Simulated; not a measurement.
# AlGaN2: a line through a two-coordinate scan

Aim: follow the energy of AlGaN₂ (P3m1, No. 156; 4 atoms in the cell) along one coordinate, equal normal strain along x, y and z, with the other held at amplitude of mode 4 (181 cm⁻¹) = −0.291 Å.

Method: DFT PBEsol, scalar-relativistic, plane waves, PAW.

**1. The structure to begin with**

It takes space group P3m1 (No. 156, trigonal). The conventional cell has a = 3.147 Å, b = 3.147 Å, c = 5.096 Å, α = 90.00°, β = 90.00°, γ = 120.00°. Al (site symmetry 3m) has 4 N at 1.90 to 1.91 Å as nearest neighbours. Ga (site symmetry 3m) has 4 N at 1.93 to 1.96 Å as nearest neighbours. Around N (site symmetry 3m) lie 3 Al at 1.91 Å and 1 Ga at 1.96 Å. Around N (site symmetry 3m) lie 1 Al at 1.90 Å and 3 Ga at 1.93 Å.

Coordinates:

```cif
data_structure
_symmetry_space_group_name_H-M 'P3m1'
_symmetry_Int_Tables_number 156
_cell_length_a 3.1466
_cell_length_b 3.1466
_cell_length_c 5.0964
_cell_angle_alpha 90.000
_cell_angle_beta 90.000
_cell_angle_gamma 120.000
_cell_volume 43.70
loop_
_atom_site_label
_atom_site_type_symbol
_atom_site_symmetry_multiplicity
_atom_site_Wyckoff_symbol
_atom_site_fract_x
_atom_site_fract_y
_atom_site_fract_z
_atom_site_occupancy
Al1 Al 1 a 0.00000 0.00000 0.99953 1
Ga1 Ga 1 c 0.66667 0.33333 0.49721 1
N1 N 1 c 0.66667 0.33333 0.11254 1
N2 N 1 a 0.00000 0.00000 0.62712 1
```

It goes back to an entry of the Materials Project, which need not be the stable form.

This cell was relaxed beforehand with the same method: volume 10.92 Å³/atom, gap on the mesh 2.82 eV.

**2. The scan**

The energy is mapped over a normal mode and a strain (zone-centre modes of the cell shown) (x along [1 0 0], y along [1 2 0], z along [0 0 1] of the conventional cell).

- amplitude of mode 4 (181 cm⁻¹), largest displacement in the unstrained cell: 7 values from −0.291 to 0.291 Å
- equal normal strain along x, y and z: 7 values from −2.50 to 2.50 %

Nothing else is relaxed (the pattern is fixed in fractional coordinates). Energies count from the relaxed high-symmetry cell. Points are written as (first, second).

The modes come from a phonon run on the reference cell, made beforehand.

Displacement patterns for an amplitude of 1 (Å):

| atom | x1 | y1 | z1 |
| --- | --- | --- | --- |
| Al1 | 1.000 | 0.000 | 0.000 |
| Ga2 | -0.506 | 0.000 | 0.000 |
| N3 | 0.940 | 0.000 | 0.000 |
| N4 | -0.346 | 0.000 | 0.000 |

**3. The run at (−0.291 Å, −2.50 %)**

input.yaml

```yaml
crystal:
  lattice:
    - [3.0679436018, 0.0, 0.0]
    - [-1.5339718009, 2.6569170965, 0.0]
    - [0.0, 0.0, 4.9689862492]
  atoms:
    - { symbol: Al, position: [-0.0924805136, 0.0, 0.999525953] }
    - { symbol: Ga, position: [0.7134867331, 0.3333333333, 0.4972083639] }
    - { symbol: "N", position: [0.579720828, 0.3333333333, 0.1125411865] }
    - { symbol: "N", position: [0.0320326551, 0.0, 0.6271245066] }
basis:
  ecutwfc: 520.0
kpoints:
  mp_grid: { grid: [9, 9, 6] }
hamiltonian:
  xc: pbesol
  pseudopotentials: { kind: paw, paw: { folder: soft_1 } }
scf:
  occupations: { method: gaussian, width: 0.05 }
output:
  forces: true
  stress: true
  eigenvalues: true
```

Started as:

```sh
> dft run input.yaml --threads 1 --pin off --max-ram 2048MiB --backend cpu --events-out ev --progress --plain --runs-dir out
```

Standard output, shortened:

```text
Warning: <dir> the record states the generating functional pbe (its physics header spells it `PBE`), which answers neither for hamiltonian.xc's functional nor for the pbesol family's — results may be inconsistent (PPs are generated against a specific XC)
[...]
Warning: RAYON_NUM_THREADS=1 ignored (pool sized by the plan → 1); use --threads N
[...]
Pseudopotentials: kind: paw
Pseudopotential: Al, paw, valence charge 3, recommended cutoff 420 eV (normal), <dir>
Pseudopotential: Ga, paw, valence charge 13, recommended cutoff 420 eV (normal), <dir>
Pseudopotential: N, paw, valence charge 5, recommended cutoff 420 eV (normal), <dir>
Functional definition: PBEsol
[...]
Crystal: 4 atoms, lattice volume = 40.504 Å³
Basis set: ecut = 520 eV, 1099 PW (Γ), exchange–correlation on 48×48×80 points (8 copies of the dense FFT grid, shifted against one another)
Bands: 17, of which v1, the nominal top of the filled ones, is band 13 counted from 1 (12 counted from 0)
Symmetry: 1 space group operations
Space group: P1 (ITA 1), of the structure as read, at distance tolerance 3.4e-5 Å
k-points: 244 of 486 (time reversal used)
[...]
SCF iter   1: F=—  HF=-5030.398363 eV  |F-HF|=—  |Δ(HF+E_count)|=         —  Δρ=1.29e-1  dr2=6.53e0  ethr=3.10e-3  ⟨swp⟩=4.9  Hψ=19601  notcnv=0
[...]
SCF iter   8: F=-5028.348535 eV  HF=-5028.348535 eV  |F-HF|=2.44e-9  |Δ(HF+E_count)|=   1.05e-7  Δρ=4.96e-6  dr2=7.33e-9  ethr=3.85e-10  ⟨swp⟩=5.0  Hψ=19325  notcnv=0
[...]
SCF converged after 8 iterations
Free energy (F): -5028.348535 eV
[...]
E sigma→0 (E₀):  -5028.348535 eV
Fermi energy:    11.176775 eV
[...]
--- Forces (eV/Å), atoms counted from 1 ---
  atom   1  Al     0.95150623    -0.16403012    -0.24910693
  atom   2  Ga    -1.34048008     0.20433551    -0.49356791
  atom   3  N      0.39262951     0.08230538     0.33238651
  atom   4  N     -0.00367119    -0.12261053     0.41032663
[...]
--- Stress (GPa, compression-positive) ---
       14.456828      -0.764514       1.791581
       -0.764469      17.901159      -0.049059
        1.791570      -0.049088      14.945630
  P = ⅓ Tr σ = 15.7679 GPa (157.679 kbar)
--- Band table (eV; the first three rows and the last of 244) ---
  k-point 0: bands = ["-6.7873", "-5.1648", "-3.8405", "-3.8291", "-3.5187", "-3.4944", "-2.7616", "2.4357", "8.3125", "8.3295", "9.1650", "9.4765", "9.6956", "12.6580", "15.4274", "19.0490", "19.7396"]
[...]
```

Wall time 20 s (1 thread of AMD EPYC 7R43 (Zen 3), shared host); peak memory 0.57 GiB.

That is 440 meV from the zero.

**4. Point (−0.291 Å, −1.67 %)**

Edit input.yaml of step 3 so:

```diff
@@ -2,5 +2,5 @@
   lattice:
-    - [3.0679436018, 0.0, 0.0]
-    - [-1.5339718009, 2.6569170965, 0.0]
-    - [0.0, 0.0, 4.9689862492]
+    - [3.094060455, 0.0, 0.0]
+    - [-1.5470302275, 2.6795349549, 0.0]
+    - [0.0, 0.0, 5.0112863372]
   atoms:
```

Started as:

```sh
> dft run input.yaml --threads 1 --pin off --max-ram 2048MiB --backend cpu --events-out ev --progress --plain --runs-dir out
```

Standard output, shortened:

```text
Warning: <dir> the record states the generating functional pbe (its physics header spells it `PBE`), which answers neither for hamiltonian.xc's functional nor for the pbesol family's — results may be inconsistent (PPs are generated against a specific XC)
[...]
Warning: RAYON_NUM_THREADS=1 ignored (pool sized by the plan → 1); use --threads N
[...]
Pseudopotentials: kind: paw
Pseudopotential: Al, paw, valence charge 3, recommended cutoff 420 eV (normal), <dir>
Pseudopotential: Ga, paw, valence charge 13, recommended cutoff 420 eV (normal), <dir>
Pseudopotential: N, paw, valence charge 5, recommended cutoff 420 eV (normal), <dir>
Functional definition: PBEsol
[...]
Crystal: 4 atoms, lattice volume = 41.547 Å³
Basis set: ecut = 520 eV, 1099 PW (Γ), exchange–correlation on 48×48×80 points (8 copies of the dense FFT grid, shifted against one another)
Bands: 17, of which v1, the nominal top of the filled ones, is band 13 counted from 1 (12 counted from 0)
Symmetry: 1 space group operations
[...]
SCF iter   1: F=—  HF=-5030.389941 eV  |F-HF|=—  |Δ(HF+E_count)|=         —  Δρ=1.25e-1  dr2=6.29e0  ethr=3.10e-3  ⟨swp⟩=4.9  Hψ=19604  notcnv=0
[...]
SCF iter   8: F=-5028.430445 eV  HF=-5028.430445 eV  |F-HF|=3.15e-9  |Δ(HF+E_count)|=   9.91e-8  Δρ=4.62e-6  dr2=7.49e-9  ethr=3.85e-10  ⟨swp⟩=4.8  Hψ=17885  notcnv=0
[...]
SCF converged after 8 iterations
Free energy (F): -5028.430445 eV
[...]
E sigma→0 (E₀):  -5028.430445 eV
Fermi energy:    10.722094 eV
[...]
--- Forces (eV/Å), atoms counted from 1 ---
  atom   1  Al     0.94832980    -0.15871759    -0.23059011
  atom   2  Ga    -1.30868157     0.19643089    -0.42754474
  atom   3  N      0.43273605     0.07812929     0.29964909
  atom   4  N     -0.07239762    -0.11584232     0.35852628
[...]
--- Stress (GPa, compression-positive) ---
        8.002608      -0.411086       1.618376
       -0.411042      11.407008      -0.050036
        1.618366      -0.050065       9.154797
  P = ⅓ Tr σ = 9.5215 GPa (95.215 kbar)
--- Band table (eV; the first three rows and the last of 244) ---
  k-point 0: bands = ["-6.9372", "-5.4068", "-4.1718", "-4.1631", "-3.8762", "-3.8531", "-3.1053", "2.2340", "7.9906", "8.0086", "8.8069", "9.1245", "9.3324", "12.1118", "14.8881", "18.5097", "19.2295"]
[...]
```

It took 28 s on 1 thread of AMD EPYC 7R43 (Zen 3), shared host; peak memory 0.57 GiB.

On the map this point reads 358 meV.

**5. The run at (−0.291 Å, −0.83 %)**

Edit input.yaml of step 4 so:

```diff
@@ -2,5 +2,5 @@
   lattice:
-    - [3.094060455, 0.0, 0.0]
-    - [-1.5470302275, 2.6795349549, 0.0]
-    - [0.0, 0.0, 5.0112863372]
+    - [3.1204919691, 0.0, 0.0]
+    - [-1.5602459846, 2.7024253176, 0.0]
+    - [0.0, 0.0, 5.0540960649]
   atoms:
@@ -23 +23,5 @@
   eigenvalues: true
+  write_density: true
+  write_potential: true
+  elf: true
+  volumetric_format: npy
```

Started as:

```sh
> dft run input.yaml --threads 1 --pin off --max-ram 2048MiB --backend cpu --events-out ev --progress --plain --runs-dir out
```

Standard output:

```text
Warning: <dir> the record states the generating functional pbe (its physics header spells it `PBE`), which answers neither for hamiltonian.xc's functional nor for the pbesol family's — results may be inconsistent (PPs are generated against a specific XC)
Warning: <dir> the record states the generating functional pbe (its physics header spells it `PBE`), which answers neither for hamiltonian.xc's functional nor for the pbesol family's — results may be inconsistent (PPs are generated against a specific XC)
Warning: <dir> the record states the generating functional pbe (its physics header spells it `PBE`), which answers neither for hamiltonian.xc's functional nor for the pbesol family's — results may be inconsistent (PPs are generated against a specific XC)
Warning: RAYON_NUM_THREADS=1 ignored (pool sized by the plan → 1); use --threads N
Engine: dft, x86_64-unknown-linux-gnu
Pseudopotentials: kind: paw
Pseudopotential: Al, paw, valence charge 3, recommended cutoff 420 eV (normal), <dir>
Pseudopotential: Ga, paw, valence charge 13, recommended cutoff 420 eV (normal), <dir>
Pseudopotential: N, paw, valence charge 5, recommended cutoff 420 eV (normal), <dir>
Functional definition: PBEsol
  exchange = pbesol_x
  correlation = pbesol_c
Crystal: 4 atoms, lattice volume = 42.621 Å³
Basis set: ecut = 520 eV, 1105 PW (Γ), exchange–correlation on 48×48×80 points (8 copies of the dense FFT grid, shifted against one another)
Bands: 17, of which v1, the nominal top of the filled ones, is band 13 counted from 1 (12 counted from 0)
Symmetry: 1 space group operations
Space group: P1 (ITA 1), of the structure as read, at distance tolerance 3.5e-5 Å
k-points: 244 of 486 (time reversal used)
Non-local potential: Al, projectors of the file, l = 0: 2, l = 1: 2, l = 2: 1
Non-local potential: Ga, projectors of the file, l = 0: 2, l = 1: 2, l = 2: 3, l = 3: 1
Non-local potential: N, projectors of the file, l = 0: 2, l = 1: 2, l = 2: 1
PAW form: soft (Blöchl's): semilocal exchange-correlation on the pseudo side does not see the compensation charge
PAW frozen core: Al, regenerated for the run's functional, and the local potential with it (the file was generated under x = pbe(κ = 0.804, μ = 0.2195149727645171), c = pbe(β = 0.06672455060314922))
PAW frozen core: Ga, regenerated for the run's functional, and the local potential with it (the file was generated under x = pbe(κ = 0.804, μ = 0.2195149727645171), c = pbe(β = 0.06672455060314922))
PAW frozen core: N, regenerated for the run's functional, and the local potential with it (the file was generated under x = pbe(κ = 0.804, μ = 0.2195149727645171), c = pbe(β = 0.06672455060314922))
PAW one-centre angular grid: Al, 110 points (default); XC on 64 Gauss nodes
PAW one-centre angular grid: Ga, 590 points (default); XC on 64 Gauss nodes
PAW one-centre angular grid: N, 110 points (default); XC on 64 Gauss nodes
Initial density: superposition of atomic densities (chi_scale 0.1, normalization cell, long waves kept (reshape's long-wave potential 0.13 eV rms))
Initial wavefunctions: pseudopotential atomic-orbital guess
Functional: x = pbesol(κ = 0.804, μ = 0.12345679012345678), c = pbesol(β = 0.046)
SCF iter   1: F=—  HF=-5030.348178 eV  |F-HF|=—  |Δ(HF+E_count)|=         —  Δρ=1.21e-1  dr2=6.07e0  ethr=3.10e-3  ⟨swp⟩=5.0  Hψ=19702  notcnv=0
preconditioner: auto → none  [insulator: Δε(μ)=3.599 eV  Ē_g=16.417 eV  σ=0.050 eV  W_gap=1.00  n_scr=10 (ndim 8)  ℏωp=29.0 eV  f_vac=0.000  D(μ)=0.00/eV (n_scr^D=0)  ε∞_Penn≈4.1]
SCF iter   2: F=—  HF=-5028.589079 eV  |F-HF|=—  |Δ(HF+E_count)|=    1.76e0  Δρ=3.70e-2  dr2=3.69e-1  ethr=3.10e-3  ⟨swp⟩=2.9  Hψ=10620  notcnv=0
SCF iter   3: F=—  HF=-5028.485921 eV  |F-HF|=—  |Δ(HF+E_count)|=   1.03e-1  Δρ=1.39e-2  dr2=4.22e-2  ethr=1.42e-3  ⟨swp⟩=2.7  Hψ=7655  notcnv=0
SCF iter   4: F=—  HF=-5028.477794 eV  |F-HF|=—  |Δ(HF+E_count)|=   8.13e-3  Δρ=2.94e-3  dr2=5.74e-3  ethr=1.62e-4  ⟨swp⟩=2.1  Hψ=8185  notcnv=0
SCF iter   5: F=—  HF=-5028.474846 eV  |F-HF|=—  |Δ(HF+E_count)|=   2.95e-3  Δρ=3.85e-4  dr2=2.98e-5  ethr=2.21e-5  ⟨swp⟩=2.0  Hψ=8230  notcnv=0
SCF iter   6: F=—  HF=-5028.474861 eV  |F-HF|=—  |Δ(HF+E_count)|=   1.45e-5  Δρ=9.62e-5  dr2=1.74e-6  ethr=1.15e-7  ⟨swp⟩=2.8  Hψ=7251  notcnv=0
SCF iter   7: F=—  HF=-5028.474862 eV  |F-HF|=—  |Δ(HF+E_count)|=   7.43e-7  Δρ=2.17e-5  dr2=2.23e-7  ethr=6.68e-9  ⟨swp⟩=3.0  Hψ=7320  notcnv=0
SCF iter   8: F=-5028.474861 eV  HF=-5028.474861 eV  |F-HF|=4.09e-9  |Δ(HF+E_count)|=   9.17e-8  Δρ=4.35e-6  dr2=7.90e-9  ethr=3.85e-10  ⟨swp⟩=8.6  Hψ=30147  notcnv=0
SCF 1 converged in 8 iterations: F = -5028.474861 eV  dr2 = 7.90e-9
SCF converged after 8 iterations
Free energy (F): -5028.474861 eV
Harris-Foulkes:  -5028.474861 eV  (|F-HF|=4.09e-9)
Internal energy: -5028.474861 eV  (E = F + TS)
E sigma→0 (E₀):  -5028.474861 eV
Fermi energy:    10.275846 eV
--- Per-component energies (eV) ---
  E_band       = 6.550222
  E_kinetic    = 397.521752
  E_local      = -1981.565734  (includes V_loc(G=0)·N_el)
  E_nonlocal   = -8.393604
  E_hartree    = 1148.622962
  E_xc         = -219.785956
  E_vxc        = -237.788384  (∫ρ·V_xc dr)
  E_paw        = -2660.777532  (= ΣΔE_a)
  E_vpaw       = -460.468462  (= ΣTr[D̂ρ^β])
  E_aug_tail   = -0.000041  (compensation charges beyond the density's cutoff)
  E_ewald      = -1705.035025
  E_core_change = 0.938316  (= ΣΔE_core)
  E_smearing   = -0.000000  (= −TS)
  E_closure    = -0.000000  (closes the sum)
  Σ components = -5028.474861   (vs F -5028.474861, Δ=0.00e0)
--- Forces (eV/Å), atoms counted from 1 ---
  atom   1  Al     0.94394418    -0.15354803    -0.21282923
  atom   2  Ga    -1.27686162     0.18872562    -0.36576356
  atom   3  N      0.46980527     0.07418567     0.26681366
  atom   4  N     -0.13689912    -0.10936303     0.31182116
  max |Σ_I F_I| component: 4.20e-5 eV/Å
--- Stress (GPa, compression-positive) ---
        2.149428      -0.087191       1.459217
       -0.087148       5.507574      -0.050673
        1.459207      -0.050702       3.899629
  P = ⅓ Tr σ = 3.8522 GPa (38.522 kbar)
--- Band table (eV; the first three rows and the last of 244) ---
  k-point 0: bands = ["-7.0842", "-5.6469", "-4.5009", "-4.4946", "-4.2298", "-4.2077", "-3.4431", "2.0366", "7.6748", "7.6942", "8.4572", "8.7800", "8.9772", "11.5745", "14.3567", "17.9793", "18.7276"]
  k-point 1: bands = ["-6.9947", "-5.6949", "-4.5008", "-4.4942", "-4.2300", "-4.2079", "-3.6426", "2.4765", "7.6852", "7.7332", "8.0974", "8.4668", "8.8862", "12.1448", "14.3968", "17.8470", "18.8139"]
  k-point 2: bands = ["-6.7622", "-5.8476", "-4.5004", "-4.4929", "-4.2299", "-4.2077", "-3.9985", "3.5562", "6.7248", "7.7307", "7.8488", "8.4391", "8.7535", "13.0785", "14.4184", "17.6848", "18.8179"]
  k-point 243: bands = ["-6.0501", "-5.1672", "-4.3766", "-4.3186", "-4.2063", "-3.8148", "-2.8759", "3.0190", "3.7720", "5.2773", "5.9634", "7.1791", "7.5805", "14.1334", "15.1768", "15.9583", "18.0504"]
```

It took 23 s on 1 thread of AMD EPYC 7R43 (Zen 3), shared host; peak memory 0.57 GiB.

Density in a lattice plane of the grid's cell (edges 3.12 and 5.05 Å, at 0.000 of the third edge), which holds Al and N.

Ten even steps from '0' (0.05 e/Å³) to '9' (3.50 e/Å³):
```
00000000000000
00000000000000
10000000000000
22100000000011
44310000000123
98631000000136
99852100001258
99852100001258
77531100011236
33211000111122
11100000000011
00000000000000
00000000000000
00000000000000
00000000000000
00000000000000
00001111000000
00001111100000
00001111100000
00000000000000
```
Columns run along the first of these edges and rows up along the second, over one cell in 14 and 20 even steps from the bottom left corner. Atoms in the plane (fractional): Al at (0.91, 1.00), N at (0.03, 0.63).

ELF in the same plane.

Ten even steps from '0' (0.00) to '9' (0.89):
```
00134456541000
22221223321112
88631101112478
99864100124799
99986310125899
66888521135888
11688631136885
12688522235885
66897422224788
88885322223688
77653222223467
43321112222234
11001112211111
00011233221100
01234454432110
12456666543211
13577777764200
02688888874100
01578888873000
00367777762023
```
Columns run along the first of these edges and rows up along the second, over one cell in 14 and 20 even steps from the bottom left corner. Atoms in the plane (fractional): Al at (0.91, 1.00), N at (0.03, 0.63).

Both are smooth fields of the valence electrons: close to the nuclei they are not physical.

The highest ELF values outside the cores: 0.90 on the N–Al line, 0.7 Å from N; 0.85 on the N–Ga line, 0.6 Å from N; 0.83 in the shell around N, 0.7 Å from N.

Energy on the map's scale: 314 meV.

**6. Point (−0.291 Å, 0.00 %)**

Edit input.yaml of step 5 so:

```diff
@@ -2,5 +2,5 @@
   lattice:
-    - [3.1204919691, 0.0, 0.0]
-    - [-1.5602459846, 2.7024253176, 0.0]
-    - [0.0, 0.0, 5.0540960649]
+    - [3.1466088224, 0.0, 0.0]
+    - [-1.5733044112, 2.7250431759, 0.0]
+    - [0.0, 0.0, 5.096396153]
   atoms:
@@ -23,5 +23 @@
   eigenvalues: true
-  write_density: true
-  write_potential: true
-  elf: true
-  volumetric_format: npy
```

Started as:

```sh
> dft run input.yaml --threads 1 --pin off --max-ram 2048MiB --backend cpu --events-out ev --progress --plain --runs-dir out
```

Standard output, shortened:

```text
[...]
SCF converged after 8 iterations
Free energy (F): -5028.483565 eV
[...]
E sigma→0 (E₀):  -5028.483565 eV
Fermi energy:    9.848155 eV
[...]
--- Forces (eV/Å), atoms counted from 1 ---
  atom   1  Al     0.93851987    -0.14863486    -0.19621922
  atom   2  Ga    -1.24577142     0.18139921    -0.30934280
  atom   3  N      0.50317225     0.07054951     0.23480970
  atom   4  N     -0.19593203    -0.10331366     0.27079286
[...]
--- Stress (GPa, compression-positive) ---
       -3.022058       0.202192       1.316351
        0.202234       0.285322      -0.051018
        1.316341      -0.051046      -0.747145
  P = ⅓ Tr σ = -1.1613 GPa (-11.613 kbar)
--- Band table (eV; the first three rows and the last of 244) ---
  k-point 0: bands = ["-7.2252", "-5.8800", "-4.8201", "-4.8155", "-4.5713", "-4.5502", "-3.7668", "1.8479", "7.3722", "7.3935", "8.1235", "8.4507", "8.6379", "11.0584", "13.8455", "17.4700", "18.2452"]
[...]
```

It took 25 s on 1 thread of AMD EPYC 7R43 (Zen 3), shared host; peak memory 0.57 GiB.

Energy on the map's scale: 305 meV.

**7. The run at (−0.291 Å, 0.83 %)**

Edit input.yaml of step 6 so:

```diff
@@ -2,5 +2,5 @@
   lattice:
-    - [3.1466088224, 0.0, 0.0]
-    - [-1.5733044112, 2.7250431759, 0.0]
-    - [0.0, 0.0, 5.096396153]
+    - [3.1727256756, 0.0, 0.0]
+    - [-1.5863628378, 2.7476610343, 0.0]
+    - [0.0, 0.0, 5.1386962411]
   atoms:
```

Started as:

```sh
> dft run input.yaml --threads 1 --pin off --max-ram 2048MiB --backend cpu --events-out ev --progress --plain --runs-dir out
```

Standard output, shortened:

```text
[...]
SCF converged after 8 iterations
Free energy (F): -5028.459938 eV
[...]
E sigma→0 (E₀):  -5028.459938 eV
Fermi energy:    9.433184 eV
[...]
--- Forces (eV/Å), atoms counted from 1 ---
  atom   1  Al     0.93207658    -0.14390514    -0.18051980
  atom   2  Ga    -1.21501924     0.17435191    -0.25718389
  atom   3  N      0.53350177     0.06715272     0.20334785
  atom   4  N     -0.25056919    -0.09759952     0.23439095
[...]
--- Stress (GPa, compression-positive) ---
       -7.637842       0.463600       1.186467
        0.463641      -4.385604      -0.051117
        1.186457      -0.051144      -4.898268
  P = ⅓ Tr σ = -5.6406 GPa (-56.406 kbar)
--- Band table (eV; the first three rows and the last of 244) ---
  k-point 0: bands = ["-7.3623", "-6.1094", "-5.1336", "-5.1298", "-4.9050", "-4.8849", "-4.0805", "1.6653", "7.0788", "7.1022", "7.8011", "8.1321", "8.3098", "10.5565", "13.3477", "16.9750", "17.7759"]
[...]
```

It took 23 s on 1 thread of AMD EPYC 7R43 (Zen 3), shared host; peak memory 0.59 GiB.

Energy on the map's scale: 329 meV.

**8. Point (−0.291 Å, 1.67 %)**

Edit input.yaml of step 7 so:

```diff
@@ -2,5 +2,5 @@
   lattice:
-    - [3.1727256756, 0.0, 0.0]
-    - [-1.5863628378, 2.7476610343, 0.0]
-    - [0.0, 0.0, 5.1386962411]
+    - [3.1991571897, 0.0, 0.0]
+    - [-1.5995785948, 2.770551397, 0.0]
+    - [0.0, 0.0, 5.1815059688]
   atoms:
```

Started as:

```sh
> dft run input.yaml --threads 1 --pin off --max-ram 2048MiB --backend cpu --events-out ev --progress --plain --runs-dir out
```

Standard output, shortened:

```text
[...]
SCF converged after 8 iterations
Free energy (F): -5028.405651 eV
[...]
E sigma→0 (E₀):  -5028.405651 eV
Fermi energy:    9.025695 eV
[...]
--- Forces (eV/Å), atoms counted from 1 ---
  atom   1  Al     0.92458283    -0.13929606    -0.16553937
  atom   2  Ga    -1.18422268     0.16749449    -0.20840408
  atom   3  N      0.56129592     0.06394182     0.17213789
  atom   4  N     -0.30166327    -0.09214043     0.20184122
[...]
--- Stress (GPa, compression-positive) ---
      -11.793572       0.702044       1.066981
        0.702084      -8.600972      -0.050999
        1.066972      -0.051026      -8.639276
  P = ⅓ Tr σ = -9.6779 GPa (-96.779 kbar)
--- Band table (eV; the first three rows and the last of 244) ---
  k-point 0: bands = ["-7.4972", "-6.3383", "-5.4454", "-5.4409", "-5.2350", "-5.2158", "-4.3877", "1.4861", "6.7908", "6.8166", "7.4859", "7.8199", "7.9886", "10.0628", "12.8571", "16.4880", "17.3137"]
[...]
```

Run time: 24 s. Hardware: 1 thread of AMD EPYC 7R43 (Zen 3), shared host; peak memory 0.59 GiB.

That is 383 meV from the zero.

(Part 1 of 2 ends here.)
